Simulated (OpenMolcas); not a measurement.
# Os²⁺ among point charges: CASSCF and CASPT2 levels and susceptibility

How does a field of 4 point charges split the states of Os²⁺, and what χT follows?

Method: state-averaged CASSCF and CASPT2, spin-orbit coupling by RASSI with atomic mean-field integrals. Code: OpenMolcas 26.06.

### Step 1. Starting point

- Species: Os²⁺ (osmium, Z = 76, 74 electrons)
- Basis: ANO-RCC-VTZP [8s7p5d3f2g1h], 104 functions
- Scalar Hamiltonian: DKH2, point nucleus
- Inactive shells: 1s 2s 2p 3s 3p 3d 4s 4p 4d 4f 5s 5p
- Active space: 6 electrons in 5 orbitals (5d)
- Some configurations of this space: 5d6
- Orbitals: optimised for each spin and parity, averaged over all roots

The outer shells:

5d6
```
5d [↑↓][↑ ][↑ ][↑ ][↑ ]
```

The ion sits among 4 point charges of -1.25 e arranged as a tetrahedron (Td), 2.1 Å from the ion.

The work runs as a chain of OpenMolcas steps in one folder; each step below is one input file. Labels, J, g values, rates, χT and fits are worked out afterwards by a script from the matrices that RASSI stores.

### Step 2. Basis and integrals

a.inp reads:

```
&GATEWAY
Coord
1

Os 0.0 0.0 0.0
Basis=ANO-RCC-VTZP
Group=NoSym
NoMove
AngMom=0.0 0.0 0.0
AMFI
XField
4 Angstrom 0
1.212436 1.212436 1.212436 -1.250000
1.212436 -1.212436 -1.212436 -1.250000
-1.212436 1.212436 -1.212436 -1.250000
-1.212436 -1.212436 1.212436 -1.250000
&SEWARD
```

The run is started by

```
OMP_NUM_THREADS=1 MOLCAS_MEM=1689 MOLCAS_PROJECT=a pymolcas a.inp > a.log
```

The log of the run:

```text
Basis set label: OS.ANO-RCC...8S7P5D3F2G1H.

      Electronic valence basis set:
      ------------------
      Associated Effective Charge  76.000000 au
      Associated Actual Charge     76.000000 au
      Nuclear Model: Point charge

      Shell  nPrim  nBasis  Cartesian Spherical Contaminant
         s      24       8        X
         p      21       7        X
         d      15       5                 X
         f      11       3                 X
         g       4       2                 X
         h       2       1                 X
                  Relativistic Douglas-Kroll-Hess integrals:
                    - DKH order of Hamiltonian: 2
                    - DKH order of Properties : 0
                  Atomic mean-field integrals
```

### Step 3. CASSCF: quintets, 5 roots

a.inp reads:

```
&RASSCF
FileOrb=start.orb
Symmetry=1
Spin=5
nActEl=6 0 0
Inactive=34
Ras2=5
CIRoot=5 5 1
SDav=5
CIMx=300
Iter=120 100
PrWF=0.3
OrbListing=Nothing
MaxOrb=0
>>> COPY $Project.JobIph JOB001
```

start.orb holds the contracted functions of the basis, ordered by shell, or the orbitals of the step before.

The log of the run, shortened:

```text
[...]
      Number of active orbitals                  5
[...]
      Spin quantum number                      2.0
[...]
      Active orbitals                            5
[...]
      Number of CSFs                             5
      Number of root(s) required                 5
[...]
      Convergence after 12 iterations
[...]
      Natural orbitals and occupation numbers for root  1
      sym 1:   1.000000   1.000000   2.000000   1.000000   1.000000
      Natural orbitals and occupation numbers for root  2
      sym 1:   1.000000   1.000000   1.000000   1.000000   2.000000
      Natural orbitals and occupation numbers for root  3
      sym 1:   1.000000   2.000000   1.000000   1.000000   1.000000
::    RASSCF root number  1 Total energy: -17239.31098674
::    RASSCF root number  2 Total energy: -17239.31098674
::    RASSCF root number  3 Total energy: -17239.29807330
::    RASSCF root number  4 Total energy: -17239.29807330
::    RASSCF root number  5 Total energy: -17239.29807330
```

### Step 4. CASSCF: triplets, 45 roots

a.inp reads:

```
&RASSCF
FileOrb=start.orb
Symmetry=1
Spin=3
nActEl=6 0 0
Inactive=34
Ras2=5
CIRoot=45 45 1
SDav=45
CIMx=300
Iter=120 100
PrWF=0.3
OrbListing=Nothing
MaxOrb=0
>>> COPY $Project.JobIph JOB002
```

The log of the run, shortened:

```text
[...]
      Number of active orbitals                  5
[...]
      Spin quantum number                      1.0
[...]
      Active orbitals                            5
[...]
      Number of CSFs                            45
      Number of root(s) required                45
[...]
      Convergence after  9 iterations
[...]
      Natural orbitals and occupation numbers for root  1
      sym 1:   0.316202   1.016744   1.793381   0.986513   1.887161
      Natural orbitals and occupation numbers for root  2
      sym 1:   1.004143   0.311329   1.831276   0.998166   1.855086
      Natural orbitals and occupation numbers for root  3
      sym 1:   0.996151   1.006571   1.891207   0.319214   1.786858
::    RASSCF root number  1 Total energy: -17239.24362961
::    RASSCF root number  2 Total energy: -17239.24362961
::    RASSCF root number  3 Total energy: -17239.24362961
[...]
::    RASSCF root number 27 Total energy: -17239.20859765
::    RASSCF root number 28 Total energy: -17239.20612608
::    RASSCF root number 29 Total energy: -17239.20612608
::    RASSCF root number 30 Total energy: -17239.20612608
```

### Step 5. CASSCF: singlets, 50 roots

a.inp reads:

```
&RASSCF
FileOrb=start.orb
Symmetry=1
Spin=1
nActEl=6 0 0
Inactive=34
Ras2=5
CIRoot=50 50 1
SDav=50
CIMx=300
Iter=120 100
PrWF=0.3
OrbListing=Nothing
MaxOrb=0
>>> COPY $Project.JobIph JOB003
```

The log of the run, shortened:

```text
[...]
      Number of active orbitals                  5
[...]
      Spin quantum number                      0.0
[...]
      Active orbitals                            5
[...]
      Number of CSFs                            50
      Number of root(s) required                50
[...]
      Convergence after  9 iterations
[...]
      Natural orbitals and occupation numbers for root  1
      sym 1:   0.819718   0.556136   1.720945   1.132954   1.770246
      Natural orbitals and occupation numbers for root  2
      sym 1:   1.116403   0.852821   1.770246   0.539585   1.720945
      Natural orbitals and occupation numbers for root  3
      sym 1:   1.157598   0.330477   1.858078   0.848205   1.805641
::    RASSCF root number  1 Total energy: -17239.20686663
::    RASSCF root number  2 Total energy: -17239.20686663
::    RASSCF root number  3 Total energy: -17239.20595222
[...]
::    RASSCF root number 27 Total energy: -17239.15740388
::    RASSCF root number 28 Total energy: -17239.15740388
::    RASSCF root number 29 Total energy: -17239.14399743
::    RASSCF root number 30 Total energy: -17239.14399743
```

### Step 6. State interaction with spin-orbit coupling

a.inp reads:

```
&RASSI
NrOfJobIphs=3 5 45 50
1 2 3 4 5
1 2 3 4 5 6 7 8 9 10 11 12 13 14 15 16 17 18 19 20 21 22 23 24 25 26 27
28 29 30 31 32 33 34 35 36 37 38 39 40 41 42 43 44 45
1 2 3 4 5 6 7 8 9 10 11 12 13 14 15 16 17 18 19 20 21 22 23 24 25 26 27
28 29 30 31 32 33 34 35 36 37 38 39 40 41 42 43 44 45 46 47 48 49 50
IphNames
JOB001
JOB002
JOB003
EJob
SpinOrbit
DIPRint=1.0
SOCoupling=1000.0
Subsets=2
Property=9
'ANGMOM' 1 'ANGMOM' 2 'ANGMOM' 3 'MLTPL  1' 1 'MLTPL  1' 2 'MLTPL  1' 3
'AMFI' 1 'AMFI' 2 'AMFI' 3
SOProperty=3
'ANGMOM' 1 'ANGMOM' 2 'ANGMOM' 3
```

The log of the run, shortened:

```text
SPIN-FREE ENERGIES:
  (Shifted by EMIN (a.u.) =     -17239.3109867362)
 SF State       Relative EMIN(au)   Rel lowest level(eV)    D:o, cm**(-1)      L_eff
     1             0.0000000000        0.0000000000              0.0000         2.0
     2             0.0000000000        0.0000000000              0.0000         2.0
     3             0.0129134335        0.3513924268           2834.1711         2.0
     4             0.0129134335        0.3513924268           2834.1711         2.0
     5             0.0129134335        0.3513924268           2834.1711         2.0
     6             0.0673571256        1.8328807601          14783.1803         4.5
     7             0.0673571256        1.8328807601          14783.1803         4.5
     8             0.0673571256        1.8328807601          14783.1803         4.5
     9             0.0740271358        2.0143809838          16247.0783         4.9
    10             0.0740271358        2.0143809838          16247.0783         4.9
[...]
Eigenvalues of complex Hamiltonian:
   -----------------------------------
  (Shifted by EMIN (a.u.) =     -17239.3109867362)
 SO State       Relative EMIN(au)   Rel lowest level(eV)    D:o, cm**(-1)     J-value
     1            -0.0208351627        0.0000000000              0.0000         3.1
     2            -0.0199536832        0.0239862792            193.4624         2.3
     3            -0.0199536832        0.0239862792            193.4624         3.7
     4            -0.0199536832        0.0239862791            193.4624         3.2
     5            -0.0194349310        0.0381022447            307.3153         3.0
     6            -0.0194349310        0.0381022447            307.3153         3.2
     7            -0.0170071722        0.1041649274            840.1468         3.2
     8            -0.0170071722        0.1041649275            840.1468         3.1
     9            -0.0170071722        0.1041649274            840.1468         2.9
    10            -0.0048436243        0.4351519266           3509.7370         2.4
    11             0.0002908273        0.5748674727           4636.6189         2.3
[...]
```

These steps: 81 s of run time, 1 thread, shared host.

States without spin-orbit coupling:

```tsv
state	degeneracy	E (cm-1)	free-ion L (%)
5E	2	0	D (100)
5T2	3	2834	D (100)
3T1	3	14783	H (73)
3E	2	16247	H (97)
3T2	3	17297	H (72)
3T1	3	17348	H (44)
3A2	1	19136	F (100)
3T1	3	19317	H (64)
3T2	3	20006	F (63)
3A1	1	20085	G (100)
3E	2	20889	G (93)
3T1	3	21373	G (66)
3T1	3	22472	F (40)
1E	2	22852	I (90)
3T2	3	23014	G (87)
1T2	3	23052	I (73)
1A2	1	24440	I (100)
1T2	3	24668	G (56)
1A1	1	25124	I (55)
1T1	3	25313	I (61)
3E	2	26132	D (96)
1T2	3	26694	I (82)
3T2	3	27137	D (97)
1E	2	27359	G (94)
```

With spin-orbit coupling:

```csv
E (cm-1),Degeneracy,Label,2S+1
0.0,1,A1,5
193.5,3,T1,5
307.3,2,E,5
840.1,3,T2,5
3510,1,A2,5
4637,3,T2,5
5717,2,E,5
5887,3,T1,5
6675,3,T2,5
8062,3,T1,5
8461,1,A1,5
14388,3,T2,3
15493,2,E,3
16042,3,T1,3
16203,1,A1,3
17756,2,E,3
17796,3,T2,3
18219,3,T1,3
18226,3,T2,3
18491,3,T1,3
18555,2,E,3
18870,1,A1,3
18885,1,A2,3
19157,3,T2,3
```

The table of states holds 24 of 43 computed; the rest, higher up, is left out.

Powder χT (cm³ K/mol): 0.08 at 2 K, 0.19 at 5 K, 0.38 at 10 K, 0.77 at 20 K, 1.90 at 50 K, 3.38 at 100 K, 4.10 at 150 K, 4.43 at 200 K, 4.62 at 250 K, 4.74 at 300 K.

(Continued in part 2 of 2.)

Timing: of two timed runs behind this, the shorter needed 81 s of wall time and the longer 4.7 min, on one thread (processor not recorded).
